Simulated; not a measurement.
# TePb: single points about a listed cell, part 2 of 2

Aim: see how energy, forces, stress and gap of TePb answer to moves of single atoms, random distortions, further strains and shifts, swapped elements, distortions that keep the symmetry. Nothing is relaxed unless a step says so.

DFT PBE, scalar-relativistic, plane waves, PAW. Earlier steps stand in the parts before.

### Step 6. Substitution of an element, cell strained: Te → O

File input.yaml:

```yaml
crystal:
  lattice:
    - [3.303289492, 0.0, 0.0]
    - [0.0, 3.303289492, 0.0]
    - [0.0, 0.0, 3.303289492]
  atoms:
    - { symbol: O, position: [0.5, 0.5, 0.5] }
    - { symbol: Pb, position: [0.0, 0.0, 0.0] }
basis:
  ecutwfc: 420
kpoints:
  mp_grid: { grid: [12, 12, 12] }
hamiltonian:
  xc: pbe
scf:
  occupations: { method: gaussian, width: 0.02 }
output:
  forces: true
  stress: true
  eigenvalues: true
  populations: true
```

The run is started by

```console
> dft run input.yaml --threads 1 --pin off --max-ram 1331MiB --backend cpu --events-out ev --progress --plain --runs-dir out
```

Standard output, shortened:

```text
Warning: RAYON_NUM_THREADS=1 ignored (pool sized by the plan → 1); use --threads N
[...]
Pseudopotentials: kind: paw
Pseudopotential: O, paw, valence charge 6, recommended cutoff 420 eV (normal), O.paw
Pseudopotential: Pb, paw, valence charge 14, recommended cutoff 420 eV (normal), Pb.paw
Functional definition: PBE
[...]
Crystal: 2 atoms, lattice volume = 36.045 Å³
Basis set: ecut = 420 eV, 739 PW (Γ), exchange–correlation on 48×48×48 points (8 copies of the dense FFT grid, shifted against one another)
Bands: 14, of which v1, the nominal top of the filled ones, is band 10 counted from 1 (9 counted from 0)
Symmetry: 48 space group operations
Space group: Pm-3m (ITA 221), of the structure as read, at distance tolerance 3.3e-5 Å
k-points: 84 of 1728
[...]
SCF iter   1: F=—  HF=-12472.501207 eV  |F-HF|=—  |Δ(HF+E_count)|=         —  Δρ=3.75e-3  dr2=6.53e-3  ethr=1.77e-3  ⟨swp⟩=6.2  Hψ=6706  notcnv=0
[...]
SCF iter   6: F=-12472.499785 eV  HF=-12472.499785 eV  |F-HF|=8.04e-10  |Δ(HF+E_count)|=   3.03e-8  Δρ=2.85e-6  dr2=2.48e-9  ethr=5.00e-10  ⟨swp⟩=5.0  Hψ=5127  notcnv=0
[...]
SCF converged after 6 iterations
Free energy (F): -12472.499785 eV
[...]
E sigma→0 (E₀):  -12472.499785 eV
Fermi energy:    9.714158 eV
[...]
--- Forces (eV/Å), atoms counted from 1 ---
  atom   1  O      0.00000000    -0.00000000     0.00000000
  atom   2  Pb    -0.00000000    -0.00000000     0.00000000
[...]
--- Stress (GPa, compression-positive) ---
       -6.208750       0.000000       0.000000
        0.000000      -6.208750      -0.000000
        0.000000       0.000000      -6.208750
  P = ⅓ Tr σ = -6.2087 GPa (-62.087 kbar)
--- Band table (eV; the first three rows and the last of 84) ---
  k-point 0: bands = ["-7.1437", "-7.1437", "-6.9282", "-6.6324", "-6.6324", "-6.6324", "1.2833", "8.2077", "8.2077", "8.2077", "17.3668", "17.3668", "17.3668", "18.9981"]
[...]
--- Löwdin populations: 2 sites ---
  site symbol       q [e]
     0      O      6.7516
     1     Pb     13.1700
  spilling = 0.003919 (of n_electrons = 20.000000)
```

It took 3.4 s on 1 thread of an Arm CPU, shared host; peak memory 0.32 GiB.

Site by site:

```
atom  Löwdin electrons
  O1              6.75
 Pb2             13.17
```

### Step 7. Random moves and strain, cell strained

Against the listed cell: strain xx, yy, zz, yz, xz, xy = +3.2, +3.3, +7.8, -0.5, -2.1, +1.1 %; atoms moved by 0.25 Å root mean square, at most 0.25 Å.

File input.yaml:

```yaml
crystal:
  lattice:
    - [4.1302000925, 0.0457061175, -0.0855288732]
    - [0.0457061175, 4.1361635001, -0.0199714121]
    - [-0.0855288732, -0.0199714121, 4.3133047228]
  atoms:
    - { symbol: Te, position: [0.4572394483, 0.4784947956, 0.4598629484] }
    - { symbol: Pb, position: [0.0427605517, 0.0215052044, 0.0401370516] }
basis:
  ecutwfc: 420
kpoints:
  mp_grid: { grid: [10, 10, 8] }
hamiltonian:
  xc: pbe
scf:
  occupations: { method: gaussian, width: 0.1 }
output:
  forces: true
  stress: true
  eigenvalues: true
```

The run is started by

```console
> dft run input.yaml --threads 1 --pin off --max-ram 1331MiB --backend cpu --events-out ev --progress --plain --runs-dir out
```

Standard output, shortened:

```text
Warning: RAYON_NUM_THREADS=1 ignored (pool sized by the plan → 1); use --threads N
[...]
[... 4 set-up lines as earlier in the session ...]
[...]
Crystal: 2 atoms, lattice volume = 73.644 Å³
Basis set: ecut = 420 eV, 1433 PW (Γ), exchange–correlation on 60×60×60 points (8 copies of the dense FFT grid, shifted against one another)
Bands: 19, of which v1, the nominal top of the filled ones, is band 15 counted from 1 (14 counted from 0)
Symmetry: 1 space group operations
Space group: P1 (ITA 1), of the structure as read, at distance tolerance 4.2e-5 Å
k-points: 404 of 800 (time reversal used)
[...]
SCF iter   1: F=—  HF=-18886.698547 eV  |F-HF|=—  |Δ(HF+E_count)|=         —  Δρ=1.35e-3  dr2=2.96e-3  ethr=1.77e-3  ⟨swp⟩=6.3  Hψ=39768  notcnv=0
[...]
SCF iter   7: F=-18886.697156 eV  HF=-18886.697156 eV  |F-HF|=9.17e-9  |Δ(HF+E_count)|=   3.13e-8  Δρ=4.73e-6  dr2=2.36e-8  ethr=3.33e-10  ⟨swp⟩=6.5  Hψ=37688  notcnv=0
[...]
SCF converged after 7 iterations
Free energy (F): -18886.697156 eV
[...]
E sigma→0 (E₀):  -18886.695797 eV
Entropy (-TS):   -0.002717 eV (-1.359 meV/atom)
Fermi energy:    7.701362 eV
[...]
--- Forces (eV/Å), atoms counted from 1 ---
  atom   1  Te    -0.12692531    -0.04156744    -0.19011073
  atom   2  Pb     0.12691928     0.04156046     0.19009407
[...]
--- Stress (GPa, compression-positive) ---
       -1.714455       0.687515       0.657829
        0.687515      -1.938364       0.533488
        0.657829       0.533488      -2.944987
  P = ⅓ Tr σ = -2.1993 GPa (-21.993 kbar)
--- Band table (eV; the first three rows and the last of 404) ---
  k-point 0: bands = ["-28.3780", "-28.3753", "-28.3624", "-28.3547", "-28.3525", "-9.4210", "-9.4064", "-9.3644", "-9.3508", "-9.3387", "-3.8027", "0.7788", "6.1028", "6.4726", "6.7883", "10.4290", "11.0868", "12.5653", "13.3380"]
[...]
```

Wall time 70 s (1 thread of an Arm CPU, shared host); peak memory 0.77 GiB.

### Step 8. A distortion of lower symmetry

What differs from the listed cell: strain xx, yy, zz, yz, xz, xy = +3.3, +3.3, +0.3, +0.0, +0.0, +0.0 %.

File input.yaml:

```yaml
crystal:
  lattice:
    - [4.1326014647, 0.0, 0.0]
    - [0.0, 4.1326014647, 0.0]
    - [0.0, 0.0, 4.0125328547]
  atoms:
    - { symbol: Te, position: [0.5, 0.5, 0.5] }
    - { symbol: Pb, position: [0.0, 0.0, 0.0] }
basis:
  ecutwfc: 420
kpoints:
  mp_grid: { grid: [10, 10, 10] }
hamiltonian:
  xc: pbe
scf:
  occupations: { method: gaussian, width: 0.1 }
output:
  forces: true
  stress: true
  eigenvalues: true
  populations: true
```

The run is started by

```console
> dft run input.yaml --threads 1 --pin off --max-ram 1331MiB --backend cpu --events-out ev --progress --plain --runs-dir out
```

Standard output, shortened:

```text
Warning: RAYON_NUM_THREADS=1 ignored (pool sized by the plan → 1); use --threads N
[...]
[... 4 set-up lines as earlier in the session ...]
[...]
Crystal: 2 atoms, lattice volume = 68.528 Å³
Basis set: ecut = 420 eV, 1341 PW (Γ), exchange–correlation on 60×60×54 points (8 copies of the dense FFT grid, shifted against one another)
Bands: 19, of which v1, the nominal top of the filled ones, is band 15 counted from 1 (14 counted from 0)
[... 1 set-up line as earlier in the session ...]
Space group: P4/mmm (ITA 123), of the structure as read, at distance tolerance 4.1e-5 Å
k-points: 126 of 1000
[...]
SCF iter   1: F=—  HF=-18886.693167 eV  |F-HF|=—  |Δ(HF+E_count)|=         —  Δρ=1.16e-3  dr2=1.59e-3  ethr=1.77e-3  ⟨swp⟩=6.3  Hψ=12235  notcnv=0
[...]
SCF converged after 7 iterations
Free energy (F): -18886.691944 eV
[...]
E sigma→0 (E₀):  -18886.688859 eV
Entropy (-TS):   -0.006170 eV (-3.085 meV/atom)
Fermi energy:    8.619572 eV
[...]
--- Forces (eV/Å), atoms counted from 1 ---
  atom   1  Te     0.00000000     0.00000000     0.00000000
  atom   2  Pb     0.00000000     0.00000000     0.00000000
[...]
--- Stress (GPa, compression-positive) ---
       -2.625072       0.000000       0.000000
        0.000000      -2.625072       0.000000
        0.000000       0.000000      -2.228239
  P = ⅓ Tr σ = -2.4928 GPa (-24.928 kbar)
--- Band table (eV; the first three rows and the last of 126) ---
  k-point 0: bands = ["-27.5486", "-27.5434", "-27.5434", "-27.5341", "-27.5328", "-8.5065", "-8.4963", "-8.4359", "-8.4331", "-8.4331", "-3.0728", "1.7134", "7.1355", "7.1355", "7.5033", "12.7042", "12.9144", "13.4569", "13.4569"]
[...]
--- Löwdin populations: 2 sites ---
  site symbol       q [e]
     0     Te     16.2045
     1     Pb     13.7348
  spilling = 0.002023 (of n_electrons = 30.000000)
```

It took 14 s on 1 thread of an Arm CPU, shared host; peak memory 0.41 GiB.

Site by site:

| atom | Löwdin electrons |
| --- | --- |
| Te1 | 16.20 |
| Pb2 | 13.73 |

### Step 9. One atom moved

The change: atom 2 (Pb) moved by 0.38 Å.

File input.yaml:

```yaml
crystal:
  lattice:
    - [4.002287, 0.0, 0.0]
    - [0.0, 4.002287, 0.0]
    - [0.0, 0.0, 4.002287]
  atoms:
    - { symbol: Te, position: [0.5, 0.5, 0.5] }
    - { symbol: Pb, position: [0.0, 0.0936964291, 0.0] }
basis:
  ecutwfc: 420
kpoints:
  mp_grid: { grid: [10, 10, 10] }
hamiltonian:
  xc: pbe
scf:
  occupations: { method: gaussian, width: 0.1 }
output:
  forces: true
  stress: true
  eigenvalues: true
```

The run is started by

```console
> dft run input.yaml --threads 1 --pin off --max-ram 1331MiB --backend cpu --events-out ev --progress --plain --runs-dir out
```

Standard output, shortened:

```text
Warning: RAYON_NUM_THREADS=1 ignored (pool sized by the plan → 1); use --threads N
[...]
[... 4 set-up lines as earlier in the session ...]
[...]
Crystal: 2 atoms, lattice volume = 64.110 Å³
Basis set: ecut = 420 eV, 1237 PW (Γ), exchange–correlation on 54×54×54 points (8 copies of the dense FFT grid, shifted against one another)
Bands: 19, of which v1, the nominal top of the filled ones, is band 15 counted from 1 (14 counted from 0)
Symmetry: 8 space group operations
Space group: P4mm (ITA 99), of the structure as read, at distance tolerance 4.0e-5 Å
k-points: 126 of 1000 (time reversal used)
[...]
SCF iter   1: F=—  HF=-18886.749467 eV  |F-HF|=—  |Δ(HF+E_count)|=         —  Δρ=1.01e-3  dr2=5.60e-4  ethr=1.77e-3  ⟨swp⟩=6.3  Hψ=12296  notcnv=0
[...]
SCF iter   6: F=-18886.748395 eV  HF=-18886.748395 eV  |F-HF|=1.37e-8  |Δ(HF+E_count)|=   2.68e-7  Δρ=8.61e-6  dr2=5.33e-8  ethr=3.33e-10  ⟨swp⟩=4.9  Hψ=13435  notcnv=0
[...]
SCF converged after 6 iterations
Free energy (F): -18886.748395 eV
[...]
E sigma→0 (E₀):  -18886.745897 eV
Entropy (-TS):   -0.004997 eV (-2.498 meV/atom)
Fermi energy:    9.528194 eV
[...]
--- Forces (eV/Å), atoms counted from 1 ---
  atom   1  Te     0.00000000    -0.00851872     0.00000000
  atom   2  Pb     0.00000000     0.00852966     0.00000000
[...]
--- Stress (GPa, compression-positive) ---
        1.143821      -0.000000       0.000000
       -0.000000       1.381665       0.000000
        0.000000       0.000000       1.143821
  P = ⅓ Tr σ = 1.2231 GPa (12.231 kbar)
--- Band table (eV; the first three rows and the last of 126) ---
  k-point 0: bands = ["-26.7081", "-26.7066", "-26.6961", "-26.6961", "-26.6944", "-7.4897", "-7.4825", "-7.4075", "-7.4075", "-7.4023", "-2.6451", "2.9643", "7.9392", "7.9392", "8.2693", "12.6622", "13.6155", "14.9969", "14.9969"]
[...]
```

Wall time 19 s (1 thread of an Arm CPU, shared host); peak memory 0.43 GiB.

### Step 10. Results

This closing draws on all 2 parts.

```
step                                               case  energy (meV/atom)  pressure (GPa)  largest force (eV/Å)  gap on the mesh (eV)
   2               a distortion that keeps the symmetry               +0.0            -2.2                  0.00                  0.00
   3                         a change within a subgroup              +80.1             7.8                  0.09                  0.00
   4                     a distortion of lower symmetry             +43.4*            -3.7                  0.00                  0.00
   6  substitution of an element, cell strained: Te → O                n/a            -6.2                  0.00                  0.15
   7             random moves and strain, cell strained              +2.6*            -2.2                  0.23                  0.00
   8                     a distortion of lower symmetry               +6.1            -2.5                  0.00                  0.00
   9                                     one atom moved              -22.5             1.2                  0.01                  0.00
```

Energies are counted from step 2, with the smearing taken to zero; a star marks another k mesh, which can shift energies by itself, so starred rows don't rank against the others. Other atoms or functionals have another zero of energy (n/a). A gap of 0.00 means none on the mesh at this level.

In words: Among the distorted cells of the listed formula and level the largest force, 0.23 eV/Å, comes in step 7, shared by 2 atoms. The distorted cells of the listed formula and level show no gap on the mesh. Spin-orbit coupling is left out, which matters for the bands of Pb, Te.

The gaps are Kohn-Sham values of a semilocal functional, not quasiparticle or optical gaps. Such gaps usually fall short of the measured ones; spin-orbit coupling, left out here, narrows gaps with Pb, Te, so the two errors partly cancel.
